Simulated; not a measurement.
# ZnAg: stress in a strained cell

Aim: deform ZnAg (zz strain of -2 %) and compute stress, forces and field gradients with LAPW, PAW and all-electron datasets made for the crystal.

Program: an electronic-structure code. Level of theory: DFT LDA, scalar-relativistic. These are calculated values, not measurements.

## Step 1: The structure to begin with

The structure is cubic, space group Pm-3m (No. 221). Conventional cell: a = 3.156 Å, b = 3.156 Å, c = 3.156 Å, α = 90.00°, β = 90.00°, γ = 90.00°. Zn (site symmetry m-3m) is surrounded by 8 Ag at 2.73 Å. Around Ag (site symmetry m-3m) lie 8 Zn at 2.73 Å.

Coordinates:

```
Zn Ag
1.0
     3.15600    0.00000    0.00000
     0.00000    3.15600    0.00000
     0.00000    0.00000    3.15600
Zn Ag
1 1
Direct
  0.50000 0.50000 0.50000
  0.00000 0.00000 0.00000
```

Atoms are numbered in the order of the input: Zn1, Ag2.

## Step 2: After the deformation

Space group Pm-3m before, P4/mmm after.

## Step 3: LAPW, all electrons

Contents of input.yaml:

```yaml
crystal:
  lattice:
    - [3.156, 0.0, 0.0]
    - [0.0, 3.156, 0.0]
    - [0.0, 0.0, 3.09288]
  atoms:
    - { symbol: Zn, position: [0.5, 0.5, 0.5] }
    - { symbol: Ag, position: [0.0, 0.0, 0.0] }
kpoints:
  mp_grid: { grid: [12, 12, 12] }
  band_path:
    path:
      - [0.0, 0.0, 0.0]
      - [0.0, 0.5, 0.0]
      - [0.5, 0.5, 0.0]
      - [0.0, 0.0, 0.0]
      - [0.0, 0.0, 0.5]
      - [0.0, 0.5, 0.5]
      - [0.5, 0.5, 0.5]
      - [0.0, 0.0, 0.5]
      - [0.0, 0.5, 0.0]
    npoints: 5
scf:
  occupations: { method: fermi_dirac, width: 0.03 }
hamiltonian:
  xc: lda
  pseudopotentials: { kind: all_electron, lapw: { basis_error: 0.00025 } }
output:
  forces: true
  stress: true
  eigenvalues: true
```

Command:

```console
$ dft run input.yaml --threads 1 --pin off --max-ram 3072MiB --backend cpu --events-out ev --progress --plain --runs-dir out
```

What it wrote, shortened:

```text
LAPW: plane waves up to 8.970 Å⁻¹, error target 2.5e-4 eV per atom; small_component_spin mean_spin; Zn in spheres of 1.335 Å, 20 of its electrons in bands, Dirac shells []; Ag in spheres of 1.380 Å, 29 of its electrons in bands, Dirac shells []
[...]
Pseudopotentials: kind: all_electron
Pseudopotential: Zn, LAPW, valence charge 20, Koelling and Harmon's equation, gaussian nucleus
Pseudopotential: Ag, LAPW, valence charge 29, Koelling and Harmon's equation, gaussian nucleus
Functional definition: SPW92
[...]
Crystal: 2 atoms, lattice volume = 30.806 Å³
Basis set: ecut = 306.5265843296267 eV, 381 PW (Γ), exchange–correlation at level 2
Bands: 30, of which v1, the nominal top of the filled ones, is band 25 counted from 1 (24 counted from 0)
Symmetry: 16 space group operations
Space group: P4/mmm (ITA 123), of the structure as read, at distance tolerance 3.1e-5 Å
k-points: 196 of 1728
[...]
SCF iter   1: F=—  HF=-193325.034772 eV  |F-HF|=—  |Δ(HF+E_count)|=         —  Δρ=2.63e-2  dr2=1.53e-1  ethr=3.10e-4  ⟨swp⟩=2.9  Hψ=37827  notcnv=0
[...]
the basis was enlarged: its passes take 246.1 KiB over the memory plan, 1 of 1 planned eigensolver slots
[...]
SCF iter   9: F=-193324.507276 eV  HF=-193324.507276 eV  |F-HF|=2.06e-8  |Δ(HF+E_count)|=   8.40e-8  Δρ=1.08e-5  dr2=6.79e-8  ethr=1.04e-9  ⟨swp⟩=2.0  Hψ=16657  notcnv=0
[...]
NSCF: frozen V_eff on 41 k-points
SCF converged after 9 iterations
Free energy (F): -193324.507276 eV
[...]
E sigma→0 (E₀):  -193324.506344 eV
Entropy (-TS):   -0.001864 eV (-0.932 meV/atom)
Fermi energy:    17.199051 eV
[...]
--- Forces (eV/Å), atoms counted from 1 ---
  atom   1  Zn    -0.00000000     0.00000000     0.00000000
  atom   2  Ag     0.00000000    -0.00000000     0.00000000
[...]
--- Stress (GPa, compression-positive) ---
       -6.502182       0.000000       0.000000
        0.000000      -6.502182       0.000000
        0.000000       0.000000      -5.706122
  P = ⅓ Tr σ = -6.2368 GPa (-62.368 kbar)
--- Band table (eV; the first three rows and the last of 196) ---
[...]
```

Wall time 63 s (1 thread of Arm Neoverse V2, shared host); peak memory 0.84 GiB.

This run gives: pressure -6.24 GPa; no gap.

## Step 4: PAW on the default files

Contents of input.yaml:

```yaml
crystal:
  lattice:
    - [3.156, 0.0, 0.0]
    - [0.0, 3.156, 0.0]
    - [0.0, 0.0, 3.09288]
  atoms:
    - { symbol: Zn, position: [0.5, 0.5, 0.5] }
    - { symbol: Ag, position: [0.0, 0.0, 0.0] }
kpoints:
  mp_grid: { grid: [12, 12, 12] }
scf:
  occupations: { method: fermi_dirac, width: 0.03 }
hamiltonian:
  xc: lda
  pseudopotentials: { kind: paw }
output:
  forces: true
  stress: true
  eigenvalues: true
  efg: { contact_densities: true }
```

Command:

```console
$ dft run input.yaml --threads 1 --pin off --max-ram 3072MiB --backend cpu --events-out ev --progress --plain --runs-dir out
```

What it wrote, shortened:

```text
Ag: output.efg is read without spin–orbit coupling, which moves field gradients at and beside such atoms by some per cent and up to a factor of two; PAW files take it under magnetization.noncollinear and magnetization.spin_orbit
[...]
Pseudopotentials: kind: paw
Pseudopotential: Zn, paw, valence charge 12, recommended cutoff 420 eV (normal)
Pseudopotential: Ag, paw, valence charge 19, recommended cutoff 420 eV (normal)
Functional definition: SPW92
[...]
Crystal: 2 atoms, lattice volume = 30.806 Å³
Basis set: ecut = 420 eV, 611 PW (Γ)
Bands: 20, of which v1, the nominal top of the filled ones, is band 16 counted from 1 (15 counted from 0)
Symmetry: 16 space group operations
Space group: P4/mmm (ITA 123), of the structure as read, at distance tolerance 3.1e-5 Å
k-points: 196 of 1728
[...]
  atom   1  Zn    -0.00000000     0.00000000     0.00000000
  atom   2  Ag     0.00000000     0.00000000     0.00000000
[...]
--- Stress (GPa, compression-positive) ---
       -6.508739       0.000000       0.000000
        0.000000      -6.508739       0.000000
        0.000000       0.000000      -5.707687
  P = ⅓ Tr σ = -6.2417 GPa (-62.417 kbar)
--- PAW observables at the nuclei: V_zz in 10²¹ V/m², potentials from the cell's mean, atoms counted from 1 ---
  atom   1  Zn V_zz =    -0.122720   η = 0.0000   by run symmetry: allowed
            electrostatic potential = -3950.158435 V   contact ρ = 165749.185948 e/Å³
  atom   2  Ag V_zz =    -0.840946   η = 0.0000   by run symmetry: allowed
            electrostatic potential = -7481.010139 V   contact ρ = 944560.731911 e/Å³
--- Band table (eV; the first three rows and the last of 196) ---
  k-point 0: bands = ["-77.4590", "-40.9831", "-40.9831", "-40.9730", "5.3779", "7.0145", "7.0159", "7.6085", "7.6411", "7.6411", "9.5004", "9.5639", "10.6999", "10.7292", "10.7292", "20.1399", "20.1399", "20.7514", "25.2924", "26.1758"]
[...]
```

It took 7.5 s on 1 thread of Arm Neoverse V2, shared host; peak memory 0.42 GiB.

This run gives: pressure -6.24 GPa; no gap; Vzz Zn1 -0.12 (η = 0.00), Ag2 -0.84 (η = 0.00) (10²¹ V/m²).

## Step 5: Datasets made for this crystal

input.yaml: that of step 4 with these lines changed.

```diff
@@ -14,3 +14,3 @@
   xc: lda
-  pseudopotentials: { kind: paw }
+  pseudopotentials: { kind: all_electron, datasets: crystal }
 output:
```

Command:

```console
$ dft run input.yaml --threads 1 --pin off --max-ram 3072MiB --backend cpu --events-out ev --progress --plain --runs-dir out
```

What it wrote, shortened:

```text
[...]
Ag: output.efg is read without spin–orbit coupling, which moves field gradients at and beside such atoms by some per cent and up to a factor of two; PAW files take it under magnetization.noncollinear and magnetization.spin_orbit
[...]
Pseudopotentials: kind: all_electron
Pseudopotential: Zn, paw, valence charge 20, recommended cutoff 260 eV (normal), Koelling and Harmon's equation, gaussian nucleus
Pseudopotential: Ag, paw, valence charge 19, recommended cutoff 260 eV (normal), Koelling and Harmon's equation, gaussian nucleus
Functional definition: SPW92
[...]
Crystal: 2 atoms, lattice volume = 30.806 Å³
Basis set: ecut = 260 eV, 289 PW (Γ)
Bands: 16, of which v1, the nominal top of the filled ones, is band 12 counted from 1 (11 counted from 0)
Symmetry: 16 space group operations
Space group: P4/mmm (ITA 123), of the structure as read, at distance tolerance 3.1e-5 Å
[...]
  atom   1  Zn    -0.00000000     0.00000000     0.00000000
  atom   2  Ag     0.00000000    -0.00000000     0.00000000
[...]
--- Stress (GPa, compression-positive) ---
       -6.502668       0.000000       0.000000
        0.000000      -6.502668       0.000000
        0.000000       0.000000      -5.706410
  P = ⅓ Tr σ = -6.2372 GPa (-62.372 kbar)
  It holds what live shells' own plane waves past their cutoff add
--- PAW observables at the nuclei: V_zz in 10²¹ V/m², potentials from the cell's mean, atoms counted from 1 ---
  atom   1  Zn V_zz =    -0.122710   η = 0.0000   by run symmetry: allowed
            electrostatic potential = -3946.767222 V   contact ρ = 165817.746985 e/Å³
  atom   2  Ag V_zz =    -0.844788   η = 0.0000   by run symmetry: allowed
            electrostatic potential = -7476.912799 V   contact ρ = 944541.706240 e/Å³
--- Band table (eV; the first three rows and the last of 196) ---
  k-point 0: bands = ["7.5806", "9.2236", "9.2250", "9.8202", "9.8529", "9.8529", "11.7038", "11.7677", "12.9044", "12.9334", "12.9334", "22.3399", "22.3399", "22.9514"]
[...]
```

It took 20 s on 1 thread of Arm Neoverse V2, shared host; peak memory 0.69 GiB.

In short: pressure -6.24 GPa; no gap; Vzz Zn1 -0.12 (η = 0.00), Ag2 -0.84 (η = 0.00) (10²¹ V/m²).

## Step 6: Side by side

Stress (GPa, compression positive):

| method | xx | yy | zz | yz | xz | xy |
| --- | --- | --- | --- | --- | --- | --- |
| LAPW | -6.50 | -6.50 | -5.71 | 0.00 | 0.00 | 0.00 |
| PAW | -6.51 | -6.51 | -5.71 | 0.00 | 0.00 | 0.00 |
| crystal datasets | -6.50 | -6.50 | -5.71 | 0.00 | 0.00 | 0.00 |

| method | pressure (GPa) | Vzz Zn1 (10²¹ V/m²) | Vzz Ag2 (10²¹ V/m²) | SCF cycles, all passes |
| --- | --- | --- | --- | --- |
| LAPW | -6.24 | – | – | 9 |
| PAW | -6.24 | -0.12 | -0.84 | 7 |
| crystal datasets | -6.24 | -0.12 | -0.84 | 10 |

## Step 7: Summary of results

```
                                 quantity                                              value
                                 pressure  LAPW -6.24, PAW -6.24, crystal datasets -6.24 GPa
largest shear or deviatoric stress (LAPW)                                           0.53 GPa
```

What this shows: The largest part of the stress beyond the pressure is 0.53 GPa in size, in the zz component; the atoms are carried along and not relaxed. No run of the undeformed cell stands beside it, so the pressure holds what the given cell had before the change. PAW: stress within 0.01 GPa of LAPW. Crystal datasets: stress within 0.01 GPa of LAPW.
